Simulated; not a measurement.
# Hf: stress in a strained cell

Hf is deformed so: equal xy, yz and zx engineering shear strains of -2 %. What stress and forces result, by LAPW, PAW and all-electron datasets made for the crystal?

Computed with an electronic-structure code (DFT PBE, scalar-relativistic, unless a step's input says otherwise).

### 1 The structure to begin with

The structure is cubic, space group Im-3m (No. 229). Conventional cell: a = 3.610 Å, b = 3.610 Å, c = 3.610 Å, α = 90.00°, β = 90.00°, γ = 90.00°. Hf (site symmetry m-3m) is surrounded by 8 Hf at 3.13 Å.

Structure file:

```
Hf
1.0
    -1.80500    1.80500    1.80500
     1.80500   -1.80500    1.80500
     1.80500    1.80500   -1.80500
Hf
1
Direct
  0.00000 0.00000 0.00000
```

### 2 The deformed structure

Space group Im-3m before, R-3m after.

### 3 LAPW, all electrons

input.yaml reads:

```yaml
crystal:
  lattice:
    - [-1.8411, 1.805, 1.805]
    - [1.805, -1.8411, 1.805]
    - [1.805, 1.805, -1.8411]
  atoms:
    - { symbol: Hf, position: [0.0, 0.0, 0.0] }
kpoints:
  mp_grid: { grid: [14, 14, 14] }
  band_path:
    path:
      - [0.0, 0.0, 0.0]
      - [0.0, 0.0, 0.5]
      - [-0.5, 0.5, 0.5]
      - [-0.7548769728, 0.2451230272, 0.2451230272]
      - [0.2451230272, 0.2451230272, 0.2451230272]
      - [0.0, 0.0, 0.0]
      - [-0.5, 0.0, 0.5]
    npoints: 5
scf:
  occupations: { method: fermi_dirac, width: 0.05 }
hamiltonian:
  xc: pbe
  pseudopotentials: { kind: all_electron, lapw: { basis_error: 0.0005 } }
output:
  forces: true
  stress: true
  eigenvalues: true
```

On the command line:

```bash
> dft run input.yaml --threads 1 --pin off --max-ram 3072MiB --backend cpu --events-out ev --progress --plain --runs-dir out
```

The log of the run, shortened:

```text
LAPW: plane waves up to 7.990 Å⁻¹, error target 5.0e-4 eV per atom; small_component_spin mean_spin; Hf in spheres of 1.532 Å, 36 of its electrons in bands, Dirac shells []
[...]
Pseudopotentials: kind: all_electron
Pseudopotential: Hf, LAPW, valence charge 36, Koelling and Harmon's equation, gaussian nucleus
Functional definition: PBE
[...]
Crystal: 1 atoms, lattice volume = 23.516 Å³
Basis set: ecut = 243.2214357552282 eV, 201 PW (Γ), exchange–correlation at level 2
Bands: 22, of which v1, the nominal top of the filled ones, is band 18 counted from 1 (17 counted from 0)
Symmetry: 12 space group operations
Space group: R-3m (ITA 166), of the structure as read, at distance tolerance 2.9e-5 Å
k-points: 288 of 2744
[...]
SCF iter   1: F=—  HF=-410250.156467 eV  |F-HF|=—  |Δ(HF+E_count)|=         —  Δρ=2.11e-2  dr2=9.89e-2  ethr=2.74e-4  ⟨swp⟩=2.7  Hψ=40040  notcnv=0
[...]
SCF iter   8: F=-410250.050241 eV  HF=-410250.050241 eV  |F-HF|=4.25e-9  |Δ(HF+E_count)|=   4.37e-8  Δρ=1.11e-5  dr2=2.02e-8  ethr=1.93e-9  ⟨swp⟩=2.0  Hψ=19140  notcnv=0
[...]
NSCF: frozen V_eff on 31 k-points
SCF converged after 8 iterations
Free energy (F): -410250.050241 eV
[...]
E sigma→0 (E₀):  -410250.041412 eV
Entropy (-TS):   -0.017658 eV (-17.658 meV/atom)
Fermi energy:    18.800341 eV
[...]
--- Forces (eV/Å), atoms counted from 1 ---
  atom   1  Hf    -0.00000000    -0.00000000     0.00000000
[...]
--- Stress (GPa, compression-positive) ---
       -4.879333       0.932571       0.932571
        0.932571      -4.879333       0.932571
        0.932571       0.932571      -4.879333
  P = ⅓ Tr σ = -4.8793 GPa (-48.793 kbar)
--- Band table (eV; the first three rows and the last of 288) ---
  k-point 0: bands = ["-182.3173", "-182.3168", "-182.3168", "-182.3123", "-182.3123", "-42.8840", "-11.2070", "-11.2070", "-11.1627", "7.1435", "7.1435", "7.1502", "7.2069", "7.2069", "7.2101", "7.2340", "11.9377", "20.0091", "20.4060", "20.4060", "22.9492", "22.9492"]
[...]
```

It took 37 s on 1 thread of Arm Neoverse V1, shared host; peak memory 0.51 GiB.

Read from it: pressure -4.88 GPa; no gap.

### 4 PAW with frozen cores

input.yaml reads:

```yaml
crystal:
  lattice:
    - [-1.8411, 1.805, 1.805]
    - [1.805, -1.8411, 1.805]
    - [1.805, 1.805, -1.8411]
  atoms:
    - { symbol: Hf, position: [0.0, 0.0, 0.0] }
kpoints:
  mp_grid: { grid: [14, 14, 14] }
scf:
  occupations: { method: fermi_dirac, width: 0.05 }
hamiltonian:
  xc: pbe
  pseudopotentials: { kind: paw }
output:
  forces: true
  stress: true
  eigenvalues: true
  efg: { contact_densities: true }
```

On the command line:

```bash
> dft run input.yaml --threads 1 --pin off --max-ram 3072MiB --backend cpu --events-out ev --progress --plain --runs-dir out
```

The log of the run, shortened:

```text
Hf: output.efg is read without spin–orbit coupling, which moves field gradients at and beside such atoms by some per cent and up to a factor of two; PAW files take it under magnetization.noncollinear and magnetization.spin_orbit
[...]
Pseudopotentials: kind: paw
Pseudopotential: Hf, paw, valence charge 26, recommended cutoff 420 eV (normal)
[... 1 set-up line as earlier in the session ...]
[...]
Crystal: 1 atoms, lattice volume = 23.516 Å³
Basis set: ecut = 420 eV, 453 PW (Γ), exchange–correlation on 48×48×48 points (8 copies of the dense FFT grid, shifted against one another)
Bands: 17, of which v1, the nominal top of the filled ones, is band 13 counted from 1 (12 counted from 0)
[... 2 set-up lines as earlier in the session ...]
k-points: 288 of 2744
[...]
SCF converged after 6 iterations
Free energy (F): -15721.166684 eV
[...]
E sigma→0 (E₀):  -15721.157854 eV
Entropy (-TS):   -0.017660 eV (-17.660 meV/atom)
Fermi energy:    18.500417 eV
[...]
--- Forces (eV/Å), atoms counted from 1 ---
  atom   1  Hf     0.00000000     0.00000000    -0.00000000
[...]
--- Stress (GPa, compression-positive) ---
       -4.891815       0.930785       0.930785
        0.930785      -4.891815       0.930785
        0.930785       0.930785      -4.891815
  P = ⅓ Tr σ = -4.8918 GPa (-48.918 kbar)
--- PAW observables at the nuclei: V_zz in 10²¹ V/m², potentials from the cell's mean, atoms counted from 1 ---
  atom   1  Hf V_zz =    +4.728430   η = 0.0000   by run symmetry: allowed
            electrostatic potential = -14182.291297 V   contact ρ = 7528664.992014 e/Å³
--- Band table (eV; the first three rows and the last of 288) ---
  k-point 0: bands = ["-43.1788", "-11.5052", "-11.5052", "-11.4610", "6.8501", "6.8501", "6.8571", "6.9139", "6.9139", "6.9171", "6.9407", "11.6379", "19.7095", "20.1067", "20.1067", "22.6506", "22.6506"]
[...]
```

Run time: 7.8 s. Hardware: 1 thread of Arm Neoverse V1, shared host; peak memory 0.43 GiB.

Read from it: pressure -4.89 GPa; no gap; Vzz Hf 4.73 (η = 0.00) (10²¹ V/m²).

### 5 Datasets made for this crystal

input.yaml, as its differences from that of step 4:

```diff
@@ -13,3 +13,3 @@
   xc: pbe
-  pseudopotentials: { kind: paw }
+  pseudopotentials: { kind: all_electron, datasets: crystal }
 output:
```

On the command line:

```bash
> dft run input.yaml --threads 1 --pin off --max-ram 3072MiB --backend cpu --events-out ev --progress --plain --runs-dir out
```

The log of the run, shortened:

```text
[...]
band count auto-derived: 18 (N_el = 26.0; filled up to band 13; 17 by the electrons, moments and atoms)
Hf: output.efg is read without spin–orbit coupling, which moves field gradients at and beside such atoms by some per cent and up to a factor of two; PAW files take it under magnetization.noncollinear and magnetization.spin_orbit
[...]
[... 1 set-up line as earlier in the session ...]
Pseudopotential: Hf, paw, valence charge 26, recommended cutoff 400 eV (normal), Koelling and Harmon's equation, gaussian nucleus
[... 1 set-up line as earlier in the session ...]
[...]
Crystal: 1 atoms, lattice volume = 23.516 Å³
Basis set: ecut = 400 eV, 423 PW (Γ), exchange–correlation on 48×48×48 points (8 copies of the dense FFT grid, shifted against one another)
Bands: 18, of which v1, the nominal top of the filled ones, is band 13 counted from 1 (12 counted from 0)
[... 1 set-up line as earlier in the session ...]
[...]
Fermi energy:    18.800345 eV
[...]
  The terms above E_closure are by the made datasets' own strengths, without shells solved beside the bands.
--- Forces (eV/Å), atoms counted from 1 ---
  atom   1  Hf     0.00000000     0.00000000    -0.00000000
[...]
--- Stress (GPa, compression-positive) ---
       -4.879703       0.932391       0.932391
        0.932391      -4.879703       0.932391
        0.932391       0.932391      -4.879703
  P = ⅓ Tr σ = -4.8797 GPa (-48.797 kbar)
--- PAW observables at the nuclei: V_zz in 10²¹ V/m², potentials from the cell's mean, atoms counted from 1 ---
  atom   1  Hf V_zz =    +4.657842   η = 0.0000   by run symmetry: allowed
            electrostatic potential = -14182.271196 V   contact ρ = 7525260.802285 e/Å³
--- Band table (eV; the first three rows and the last of 288) ---
  k-point 0: bands = ["-42.8839", "-11.2070", "-11.2070", "-11.1625", "7.1437", "7.1437", "7.1501", "7.2071", "7.2071", "7.2102", "7.2341", "11.9376", "20.0091", "20.4061", "20.4061", "22.9493"]
[...]
```

It took 29 s on 1 thread of Arm Neoverse V1, shared host; peak memory 0.68 GiB.

In short: pressure -4.88 GPa; no gap; Vzz Hf 4.66 (η = 0.00) (10²¹ V/m²).

### 6 Side by side

Stress (GPa, compression positive):

```
          method     xx     yy     zz    yz    xz    xy
            LAPW  -4.88  -4.88  -4.88  0.93  0.93  0.93
             PAW  -4.89  -4.89  -4.89  0.93  0.93  0.93
crystal datasets  -4.88  -4.88  -4.88  0.93  0.93  0.93
```

```
          method  pressure (GPa)  Vzz Hf (10²¹ V/m²)  SCF cycles, all passes
            LAPW           -4.88                   –                       8
             PAW           -4.89                4.73                       6
crystal datasets           -4.88                4.66                       9
```

### 7 Summary of results

| quantity | value |
| --- | --- |
| pressure | LAPW -4.88, PAW -4.89, crystal datasets -4.88 GPa |
| largest shear or deviatoric stress (LAPW) | 0.93 GPa |

The largest part of the stress beyond the pressure is 0.93 GPa in size. No run of the undeformed cell stands beside it, so the pressure holds what the given cell had before the change. PAW: stress within 0.01 GPa of LAPW. Crystal datasets: stress within 0.01 GPa of LAPW. Spin-orbit coupling is left out, though the cell holds Hf; in elements this heavy it can shift bands and gaps by tenths of an eV.
